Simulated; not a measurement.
**TaN: Si on a Ta site**

Aim: put Si on a Ta site into a supercell of TaN (Fm-3m host), relax it, and see where its spin, its levels and any extra charge sit.

Method: DFT PBE, scalar-relativistic, plane waves, PAW.

## (1) The system as given

Symmetry: Fm-3m, No. 225, cubic system. Conventional cell: a = 4.358 Å, b = 4.358 Å, c = 4.358 Å, α = 90.00°, β = 90.00°, γ = 90.00°. Ta (site symmetry m-3m) is surrounded by 6 N at 2.18 Å. N (site symmetry m-3m) has 6 Ta at 2.18 Å in its first shell of neighbours.

Coordinates:

```
Ta N
1.0
     0.00000    6.53700    6.53700
     6.53700    0.00000    6.53700
     6.53700    6.53700    0.00000
Ta N
27 27
Direct
  0.16667 0.16667 0.16667
  0.16667 0.16667 0.50000
  0.16667 0.16667 0.83333
  0.16667 0.50000 0.16667
  0.16667 0.50000 0.50000
  0.16667 0.50000 0.83333
  0.16667 0.83333 0.16667
  0.16667 0.83333 0.50000
  0.16667 0.83333 0.83333
  0.50000 0.16667 0.16667
  0.50000 0.16667 0.50000
  0.50000 0.16667 0.83333
  0.50000 0.50000 0.16667
  0.50000 0.50000 0.50000
  0.50000 0.50000 0.83333
  0.50000 0.83333 0.16667
  0.50000 0.83333 0.50000
  0.50000 0.83333 0.83333
  0.83333 0.16667 0.16667
  0.83333 0.16667 0.50000
  0.83333 0.16667 0.83333
  0.83333 0.50000 0.16667
  0.83333 0.50000 0.50000
  0.83333 0.50000 0.83333
  0.83333 0.83333 0.16667
  0.83333 0.83333 0.50000
  0.83333 0.83333 0.83333
  0.00000 0.00000 0.00000
  0.00000 0.00000 0.33333
  0.00000 0.00000 0.66667
  0.00000 0.33333 0.00000
  0.00000 0.33333 0.33333
  0.00000 0.33333 0.66667
  0.00000 0.66667 0.00000
  0.00000 0.66667 0.33333
  0.00000 0.66667 0.66667
  0.33333 0.00000 0.00000
  0.33333 0.00000 0.33333
  0.33333 0.00000 0.66667
  0.33333 0.33333 0.00000
  0.33333 0.33333 0.33333
  0.33333 0.33333 0.66667
  0.33333 0.66667 0.00000
  0.33333 0.66667 0.33333
  0.33333 0.66667 0.66667
  0.66667 0.00000 0.00000
  0.66667 0.00000 0.33333
  0.66667 0.00000 0.66667
  0.66667 0.33333 0.00000
  0.66667 0.33333 0.33333
  0.66667 0.33333 0.66667
  0.66667 0.66667 0.00000
  0.66667 0.66667 0.33333
  0.66667 0.66667 0.66667
```

The runs take a perfect supercell of 54 atoms; the defect goes to fractional position (0.167, 0.167, 0.167).

## (2) The perfect supercell

Input file input.yaml:

```yaml
crystal:
  lattice:
    - [0.0, 6.537, 6.537]
    - [6.537, 0.0, 6.537]
    - [6.537, 6.537, 0.0]
  atoms:
    - { symbol: Ta, position: [0.166667, 0.166667, 0.166667] }
    - { symbol: Ta, position: [0.166667, 0.166667, 0.5] }
    - { symbol: Ta, position: [0.166667, 0.166667, 0.833333] }
    - { symbol: Ta, position: [0.166667, 0.5, 0.166667] }
    - { symbol: Ta, position: [0.166667, 0.5, 0.5] }
    - { symbol: Ta, position: [0.166667, 0.5, 0.833333] }
    - { symbol: Ta, position: [0.166667, 0.833333, 0.166667] }
    - { symbol: Ta, position: [0.166667, 0.833333, 0.5] }
    - { symbol: Ta, position: [0.166667, 0.833333, 0.833333] }
    - { symbol: Ta, position: [0.5, 0.166667, 0.166667] }
    - { symbol: Ta, position: [0.5, 0.166667, 0.5] }
    - { symbol: Ta, position: [0.5, 0.166667, 0.833333] }
    - { symbol: Ta, position: [0.5, 0.5, 0.166667] }
    - { symbol: Ta, position: [0.5, 0.5, 0.5] }
    - { symbol: Ta, position: [0.5, 0.5, 0.833333] }
    - { symbol: Ta, position: [0.5, 0.833333, 0.166667] }
    - { symbol: Ta, position: [0.5, 0.833333, 0.5] }
    - { symbol: Ta, position: [0.5, 0.833333, 0.833333] }
    - { symbol: Ta, position: [0.833333, 0.166667, 0.166667] }
    - { symbol: Ta, position: [0.833333, 0.166667, 0.5] }
    - { symbol: Ta, position: [0.833333, 0.166667, 0.833333] }
    - { symbol: Ta, position: [0.833333, 0.5, 0.166667] }
    - { symbol: Ta, position: [0.833333, 0.5, 0.5] }
    - { symbol: Ta, position: [0.833333, 0.5, 0.833333] }
    - { symbol: Ta, position: [0.833333, 0.833333, 0.166667] }
    - { symbol: Ta, position: [0.833333, 0.833333, 0.5] }
    - { symbol: Ta, position: [0.833333, 0.833333, 0.833333] }
    - { symbol: "N", position: [0.0, 0.0, 0.0] }
    - { symbol: "N", position: [0.0, 0.0, 0.333333] }
    - { symbol: "N", position: [0.0, 0.0, 0.666667] }
    - { symbol: "N", position: [0.0, 0.333333, 0.0] }
    - { symbol: "N", position: [0.0, 0.333333, 0.333333] }
    - { symbol: "N", position: [0.0, 0.333333, 0.666667] }
    - { symbol: "N", position: [0.0, 0.666667, 0.0] }
    - { symbol: "N", position: [0.0, 0.666667, 0.333333] }
    - { symbol: "N", position: [0.0, 0.666667, 0.666667] }
    - { symbol: "N", position: [0.333333, 0.0, 0.0] }
    - { symbol: "N", position: [0.333333, 0.0, 0.333333] }
    - { symbol: "N", position: [0.333333, 0.0, 0.666667] }
    - { symbol: "N", position: [0.333333, 0.333333, 0.0] }
    - { symbol: "N", position: [0.333333, 0.333333, 0.333333] }
    - { symbol: "N", position: [0.333333, 0.333333, 0.666667] }
    - { symbol: "N", position: [0.333333, 0.666667, 0.0] }
    - { symbol: "N", position: [0.333333, 0.666667, 0.333333] }
    - { symbol: "N", position: [0.333333, 0.666667, 0.666667] }
    - { symbol: "N", position: [0.666667, 0.0, 0.0] }
    - { symbol: "N", position: [0.666667, 0.0, 0.333333] }
    - { symbol: "N", position: [0.666667, 0.0, 0.666667] }
    - { symbol: "N", position: [0.666667, 0.333333, 0.0] }
    - { symbol: "N", position: [0.666667, 0.333333, 0.333333] }
    - { symbol: "N", position: [0.666667, 0.333333, 0.666667] }
    - { symbol: "N", position: [0.666667, 0.666667, 0.0] }
    - { symbol: "N", position: [0.666667, 0.666667, 0.333333] }
    - { symbol: "N", position: [0.666667, 0.666667, 0.666667] }
basis:
  ecutwfc: 420
  fft_grid_basis: typed
kpoints:
  mp_grid: { grid: [2, 2, 2] }
hamiltonian:
  xc: pbe
  pseudopotentials: { kind: paw }
scf:
  occupations: { method: gaussian, width: 0.05 }
output:
  forces: true
  stress: false
  eigenvalues: true
  bader: false
  write_density: true
  volumetric_format: npy
```

Run with:

```console
$ dft run input.yaml --threads 8 --pin off --max-ram 16384MiB --backend cpu --events-out ev --progress --plain --runs-dir out
```

Log, cut to the lines that bear on the results:

```text
Warning: the atoms were moved onto the symmetric positions of the space group found under crystal.symmetry.tolerance 1.0e-5 (fractional; no operation is sought that the atoms, as they stand in a round, miss by more than twice it, and no atom is moved by as much as it), and the run uses [...]
Warning: RAYON_NUM_THREADS=8 ignored (pool sized by the plan → 8); use --threads N
[...]
Pseudopotentials: kind: paw
Pseudopotential: Ta, paw, valence charge 13, recommended cutoff 420 eV (normal), Ta.paw
Pseudopotential: N, paw, valence charge 5, recommended cutoff 420 eV (normal), N.paw
Functional definition: PBE
[...]
Crystal: 54 atoms, lattice volume = 558.683 Å³
Basis set: ecut = 420 eV, 10969 PW (Γ), exchange–correlation on 128×128×128 points (8 copies of the dense FFT grid, shifted against one another)
[...]
SCF iter   6: F=-278581.066665 eV  HF=-278581.066665 eV  |F-HF|=3.11e-8  |Δ(HF+E_count)|=   8.92e-8  Δρ=3.36e-6  dr2=3.99e-8  ethr=2.06e-11  ⟨swp⟩=9.3  Hψ=3150  notcnv=0
[...]
SCF converged after 6 iterations
Free energy (F): -278581.066665 eV
[...]
E sigma→0 (E₀):  -278581.036854 eV
Entropy (-TS):   -0.059623 eV (-1.104 meV/atom)
Fermi energy:    22.418574 eV
[...]
--- Forces (eV/Å), atoms counted from 1 ---
  atom   1  Ta     0.00000000    -0.00000000    -0.00000000
  atom   2  Ta     0.00000000    -0.00000000    -0.00000000
  atom   3  Ta     0.00000000    -0.00000000     0.00000000
  atom   4  Ta     0.00000000     0.00000000     0.00000000
  atom   5  Ta     0.00000000     0.00000000     0.00000000
  atom   6  Ta     0.00000000     0.00000000     0.00000000
  atom   7  Ta     0.00000000     0.00000000    -0.00000000
  atom   8  Ta     0.00000000     0.00000000     0.00000000
[...]
--- Band table (eV) ---
[...]
```

Wall time 4.5 s (8 threads of Arm Neoverse V1, shared host); peak memory 2.5 GiB.

## (3) Relaxing the defect cell

Atoms within 3.2 Å of the site are nudged at random by about 0.03 Å, and the nearest get small starting moments, so that symmetry and spin can break.

Input file input.yaml:

```yaml
crystal:
  lattice:
    - [0.0, 6.537, 6.537]
    - [6.537, 0.0, 6.537]
    - [6.537, 6.537, 0.0]
  atoms:
    - { symbol: Si, position: [0.1648627549, 0.1705955202, 0.1638359502], spin: 0.5 }
    - { symbol: Ta, position: [0.1658287446, 0.1701249324, 0.4999615292] }
    - { symbol: Ta, position: [0.1731736421, 0.1600124563, 0.8360677713] }
    - { symbol: Ta, position: [0.1732926347, 0.4975017735, 0.1630792057] }
    - { symbol: Ta, position: [0.166667, 0.5, 0.5] }
    - { symbol: Ta, position: [0.1633899977, 0.5008506357, 0.8417217996] }
    - { symbol: Ta, position: [0.1684126947, 0.8290243575, 0.1721968149] }
    - { symbol: Ta, position: [0.1702581105, 0.8334471589, 0.497342077] }
    - { symbol: Ta, position: [0.166667, 0.833333, 0.833333] }
    - { symbol: Ta, position: [0.4985646608, 0.1758492014, 0.1618613824] }
    - { symbol: Ta, position: [0.5, 0.166667, 0.5] }
    - { symbol: Ta, position: [0.4989198945, 0.1619959141, 0.836518569] }
    - { symbol: Ta, position: [0.5, 0.5, 0.166667] }
    - { symbol: Ta, position: [0.5, 0.5, 0.5] }
    - { symbol: Ta, position: [0.5, 0.5, 0.833333] }
    - { symbol: Ta, position: [0.4917952579, 0.8347643126, 0.1713175107] }
    - { symbol: Ta, position: [0.5, 0.833333, 0.5] }
    - { symbol: Ta, position: [0.5, 0.833333, 0.833333] }
    - { symbol: Ta, position: [0.8347335803, 0.1633514624, 0.1686962069] }
    - { symbol: Ta, position: [0.8327856311, 0.1628338505, 0.5019236164] }
    - { symbol: Ta, position: [0.833333, 0.166667, 0.833333] }
    - { symbol: Ta, position: [0.8321488968, 0.4947790865, 0.1725478853] }
    - { symbol: Ta, position: [0.833333, 0.5, 0.5] }
    - { symbol: Ta, position: [0.833333, 0.5, 0.833333] }
    - { symbol: Ta, position: [0.833333, 0.833333, 0.166667] }
    - { symbol: Ta, position: [0.833333, 0.833333, 0.5] }
    - { symbol: Ta, position: [0.833333, 0.833333, 0.833333] }
    - { symbol: "N", position: [0.0, 0.0, 0.0] }
    - { symbol: "N", position: [0.0022122518, -0.003905962, 0.3309122761], spin: 0.5 }
    - { symbol: "N", position: [0.0, 0.0, 0.666667] }
    - { symbol: "N", position: [0.0023394818, 0.3321172434, -8.81153e-05], spin: 0.5 }
    - { symbol: "N", position: [-0.002780517, 0.3325926967, 0.3343212987], spin: 0.5 }
    - { symbol: "N", position: [0.0, 0.333333, 0.666667] }
    - { symbol: "N", position: [0.0, 0.666667, 0.0] }
    - { symbol: "N", position: [0.0, 0.666667, 0.333333] }
    - { symbol: "N", position: [0.0, 0.666667, 0.666667] }
    - { symbol: "N", position: [0.3291873847, 0.0006562379, 0.0058422782], spin: 0.5 }
    - { symbol: "N", position: [0.3410154211, -0.0034910313, 0.3350621036], spin: 0.5 }
    - { symbol: "N", position: [0.333333, 0.0, 0.666667] }
    - { symbol: "N", position: [0.3357342779, 0.3316042093, 0.000451277], spin: 0.5 }
    - { symbol: "N", position: [0.333333, 0.333333, 0.333333] }
    - { symbol: "N", position: [0.333333, 0.333333, 0.666667] }
    - { symbol: "N", position: [0.333333, 0.666667, 0.0] }
    - { symbol: "N", position: [0.333333, 0.666667, 0.333333] }
    - { symbol: "N", position: [0.333333, 0.666667, 0.666667] }
    - { symbol: "N", position: [0.666667, 0.0, 0.0] }
    - { symbol: "N", position: [0.666667, 0.0, 0.333333] }
    - { symbol: "N", position: [0.666667, 0.0, 0.666667] }
    - { symbol: "N", position: [0.666667, 0.333333, 0.0] }
    - { symbol: "N", position: [0.666667, 0.333333, 0.333333] }
    - { symbol: "N", position: [0.666667, 0.333333, 0.666667] }
    - { symbol: "N", position: [0.666667, 0.666667, 0.0] }
    - { symbol: "N", position: [0.666667, 0.666667, 0.333333] }
    - { symbol: "N", position: [0.666667, 0.666667, 0.666667] }
magnetization:
  spin_polarized: true
basis:
  ecutwfc: 420
  fft_grid_basis: typed
kpoints:
  mp_grid: { grid: [2, 2, 2] }
hamiltonian:
  xc: pbe
  pseudopotentials: { kind: paw }
scf:
  occupations: { method: gaussian, width: 0.05 }
output:
  forces: true
  stress: false
  eigenvalues: false
  bader: false
  write_density: false
  volumetric_format: npy
  populations: true
relax:
  adjacent_minimum: "off"
  max_steps: 30
  f_tol: 0.05
```

Run with:

```console
$ dft run input.yaml --threads 8 --pin off --max-ram 16384MiB --backend cpu --events-out ev --progress --plain --runs-dir out
```

Log:

```text
settings of this run that can trade accuracy for cost: output.eigenvalues: false. Do not mix this run's numbers with those of runs without the same settings; the input reference describes each key
Warning: RAYON_NUM_THREADS=8 ignored (pool sized by the plan → 8); use --threads N
Engine: dft, aarch64-unknown-linux-gnu
[... 1 set-up line as earlier in the session ...]
Pseudopotential: Si, paw, valence charge 4, recommended cutoff 420 eV (normal), Si.paw
[... 3 set-up lines as earlier in the session ...]
  parameter kappa = 0.804
  parameter beta = 0.06672455060314922
  exchange = pbe_x(kappa = kappa, mu = beta*pi^2/3)
  correlation = pbe_c(beta = beta)
Crystal: 54 atoms, lattice volume = 558.683 Å³
Basis set: ecut = 420 eV, 10969 PW (Γ), exchange–correlation on 128×128×128 points (8 copies of the dense FFT grid, shifted against one another)
Bands: 295, of which v1, the nominal top of the filled ones, is band 239 counted from 1 (238 counted from 0)
Symmetry: 1 space group operations
Space group: P1 (ITA 1), of the structure as read, at distance tolerance 8.2e-5 Å
Magnetic group: BNS 1.1 (UNI 1), of the structure as read, at distance tolerance 8.2e-5 Å
k-points: 8
Non-local potential: Si, projectors of the file, l = 0: 2, l = 1: 2, l = 2: 2
Non-local potential: Ta, projectors of the file, l = 0: 3, l = 1: 2, l = 2: 2, l = 3: 1
Non-local potential: N, projectors of the file, l = 0: 2, l = 1: 2, l = 2: 1
PAW form: soft (Blöchl's): semilocal exchange-correlation on the pseudo side does not see the compensation charge
PAW one-centre angular grid: Si, 110 points (default); XC on 64 Gauss nodes
PAW one-centre angular grid: Ta, 590 points (default); XC on 64 Gauss nodes
PAW one-centre angular grid: N, 110 points (default); XC on 64 Gauss nodes
Initial density: superposition of atomic densities (chi_scale 0.1, normalization cell, long waves kept (reshape's long-wave potential 0.11 eV rms))
Starting moments: Σ|m| = 3.5 μB on 7 of 54 sites
Initial wavefunctions: pseudopotential atomic-orbital guess
Functional: x = pbe(κ = 0.804, μ = 0.2195149727645171), c = pbe(β = 0.06672455060314922)
SCF iter   1: F=—  HF=-269266.189738 eV  |F-HF|=—  |Δ(HF+E_count)|=         —  Δρ=3.47e-2 (↑3.47e-2 ↓2.95e-2)  dr2=4.95e1  dr2_m=4.82e-1  M=0.897 μB ∫|m|=1.016 μB  β_m=0.30  ethr=3.10e-3  ⟨swp⟩=5.9  Hψ=17887  notcnv=0  defer=150
Mixer restart at iter 1: flushing history
preconditioner: auto → Kerker (q_TF=auto, 2.657 Å⁻¹)  [metal: Δε(μ)=0.006 eV  Ē_g=10.155 eV  σ=0.050 eV  W_gap=0.07  n_scr=168 (ndim 8)  ℏωp=25.8 eV  f_vac=0.000  D(μ)=30.03/eV (n_scr^D=282)]
spin=Collinear: Kerker preconditioning applied to the charge; magnetization (m = ρ↑ − ρ↓) channel mixes plain (no charge-response kernel on spin).
SCF iter   2: F=—  HF=-269268.068871 eV  |F-HF|=—  |Δ(HF+E_count)|=    1.88e0  Δρ=2.08e-2 (↑2.08e-2 ↓1.92e-2)  dr2=1.72e1  dr2_m=2.83e-1  M=0.892 μB ∫|m|=0.952 μB  β_m=0.50  ethr=3.10e-3  ⟨swp⟩=2.0  Hψ=6965  notcnv=0  defer=609
SCF iter   3: F=—  HF=-269279.198633 eV  |F-HF|=—  |Δ(HF+E_count)|=    1.11e1  Δρ=1.04e-2 (↑7.80e-3 ↓1.04e-2)  dr2=1.33e0  dr2_m=5.77e-2  M=0.302 μB ∫|m|=0.359 μB  β_m=0.75  ethr=3.10e-3  ⟨swp⟩=2.0  Hψ=6392  notcnv=0  defer=729
SCF iter   4: F=—  HF=-269281.452666 eV  |F-HF|=—  |Δ(HF+E_count)|=    2.25e0  Δρ=2.85e-3 (↑2.85e-3 ↓2.47e-3)  dr2=1.21e-1  dr2_m=9.61e-4  M=0.014 μB ∫|m|=0.081 μB  β_m=0.77  ethr=2.78e-4  ⟨swp⟩=3.4  Hψ=7970  notcnv=0  defer=688
SCF iter   5: F=—  HF=-269281.483161 eV  |F-HF|=—  |Δ(HF+E_count)|=         —  Δρ=1.00e-3 (↑1.00e-3 ↓8.66e-4)  dr2=1.54e-2  dr2_m=1.75e-4  M=0.002 μB ∫|m|=0.040 μB  β_m=0.77  ethr=2.54e-5  ⟨swp⟩=2.0  Hψ=6682  notcnv=0  defer=688
Mixer restart at iter 5: flushing history
[... 127 lines left out ...]
    - { symbol: N, position: [0.024266607482037704, -0.0052764150243048685, -0.015131126373713857] }
    - { symbol: N, position: [0.023688032781145958, 0.013225210980675146, 0.31998355775024157] }
    - { symbol: N, position: [-0.015928250003112328, 0.022600350097283166, 0.663958973151543] }
    - { symbol: N, position: [0.013283170898613333, 0.3096390889161781, 0.024347700460065763] }
    - { symbol: N, position: [0.023797299894277535, 0.3090583381495864, 0.3101061761622731] }
    - { symbol: N, position: [-0.016537070911901486, 0.3219619991002226, 0.6839598216475173] }
    - { symbol: N, position: [-0.0042210758495225265, 0.6628148982120456, 0.02445853547757043] }
    - { symbol: N, position: [-0.005334340571114815, 0.6744865439200454, 0.3293851749651715] }
    - { symbol: N, position: [0.008158502895296182, 0.6760829045507217, 0.6380039850727013] }
    - { symbol: N, position: [0.3096258900017817, 0.023984057114336488, 0.023588591393239378] }
    - { symbol: N, position: [0.31903377545572703, 0.024525932388432037, 0.308914823262732] }
    - { symbol: N, position: [0.3304768084512065, -0.007231717265563126, 0.6699502157674733] }
    - { symbol: N, position: [0.3090770702559229, 0.3190953768413177, 0.013875397523324284] }
    - { symbol: N, position: [0.3560624202094971, 0.32044152846348506, 0.33374247375841387] }
    - { symbol: N, position: [0.3319185020473693, 0.35629916222987834, 0.6582218086722704] }
    - { symbol: N, position: [0.3241649355575914, 0.6754918281329613, -0.01608092902879732] }
    - { symbol: N, position: [0.3208594598586314, 0.6565905042613677, 0.35743318845365296] }
    - { symbol: N, position: [0.34685326251541565, 0.6376245005981953, 0.6752458855219692] }
    - { symbol: N, position: [0.6626546926956844, -0.015901094490943457, -0.0034412354828877723] }
    - { symbol: N, position: [0.6377248453202436, 0.007824312843660697, 0.3463065454125901] }
    - { symbol: N, position: [0.6845557940797189, -0.016759538133325036, 0.6761879795522723] }
    - { symbol: N, position: [0.676000367355818, 0.3458498098949371, 0.007139803697974956] }
    - { symbol: N, position: [0.6582521730305856, 0.3312823414478454, 0.32041338627024246] }
    - { symbol: N, position: [0.669591629736922, 0.32999477538611255, 0.6752812326465691] }
    - { symbol: N, position: [0.6746912973355461, 0.6674484635020432, -0.00607044218026942] }
    - { symbol: N, position: [0.6755206054036704, 0.6831663059666215, 0.32444670665913933] }
    - { symbol: N, position: [0.6658434843202825, 0.6658808506298828, 0.6677405543037445] }
--- Löwdin populations: 54 sites ---
  site symbol       q [e]    m [muB]
     0     Si      2.7722    -0.0000
     1     Ta     12.2071    -0.0000
     2     Ta     12.2189    -0.0000
     3     Ta     12.2217    -0.0000
     4     Ta     12.2299     0.0000
     5     Ta     12.2261     0.0000
     6     Ta     12.2037    -0.0000
     7     Ta     12.2245    -0.0000
     8     Ta     12.2170    -0.0000
     9     Ta     12.2298     0.0000
    10     Ta     12.2287    -0.0000
    11     Ta     12.2087     0.0000
    12     Ta     12.2253     0.0000
    13     Ta     12.2285     0.0000
    14     Ta     12.2002     0.0000
    15     Ta     12.2233    -0.0000
    16     Ta     12.2056     0.0000
    17     Ta     12.2535    -0.0000
    18     Ta     12.2227     0.0000
    19     Ta     12.2176     0.0000
    20     Ta     12.2136    -0.0000
    21     Ta     12.2057     0.0000
    22     Ta     12.2572    -0.0000
    23     Ta     12.2081    -0.0000
    24     Ta     12.2181    -0.0000
    25     Ta     12.2040     0.0000
    26     Ta     12.2137     0.0000
    27      N      5.7197    -0.0000
    28      N      5.7844     0.0000
    29      N      5.7202    -0.0000
    30      N      5.7806    -0.0000
    31      N      5.7499     0.0000
    32      N      5.6918    -0.0000
    33      N      5.7192    -0.0000
    34      N      5.6978    -0.0000
    35      N      5.6913    -0.0000
    36      N      5.7502     0.0000
    37      N      5.7759    -0.0000
    38      N      5.6969    -0.0000
    39      N      5.7760    -0.0000
    40      N      5.7024     0.0000
    41      N      5.7012     0.0000
    42      N      5.6933    -0.0000
    43      N      5.7021     0.0000
    44      N      5.6941     0.0000
    45      N      5.7195    -0.0000
    46      N      5.6926     0.0000
    47      N      5.6952    -0.0000
    48      N      5.6947    -0.0000
    49      N      5.7012    -0.0000
    50      N      5.6973    -0.0000
    51      N      5.6982    -0.0000
    52      N      5.6942    -0.0000
    53      N      5.7548    -0.0000
  spilling = 0.004444 (of n_electrons = 477.000000)
settings of this run that can trade accuracy for cost: output.eigenvalues: false. Do not mix this run's numbers with those of runs without the same settings; the input reference describes each key
```

Run time: 7.4 min. Hardware: 8 threads of Arm Neoverse V1, shared host; peak memory 6.2 GiB.

```
step  energy from step 1 (eV)  largest force component (eV/Å)
   1                    0.000                           1.557
   2                   -0.986                           1.805
   3                   -2.838                           1.957
   4                   -4.472                           1.355
   5                   -4.801                           0.922
   6                   -4.966                           0.559
   7                   -5.080                           0.382
   8                   -5.188                           0.726
   9                   -5.299                           0.255
  10                   -5.368                           0.108
  11                   -5.379                           0.080
  12                   -5.386                           0.033
```

(Part 1 of 3 ends here.)
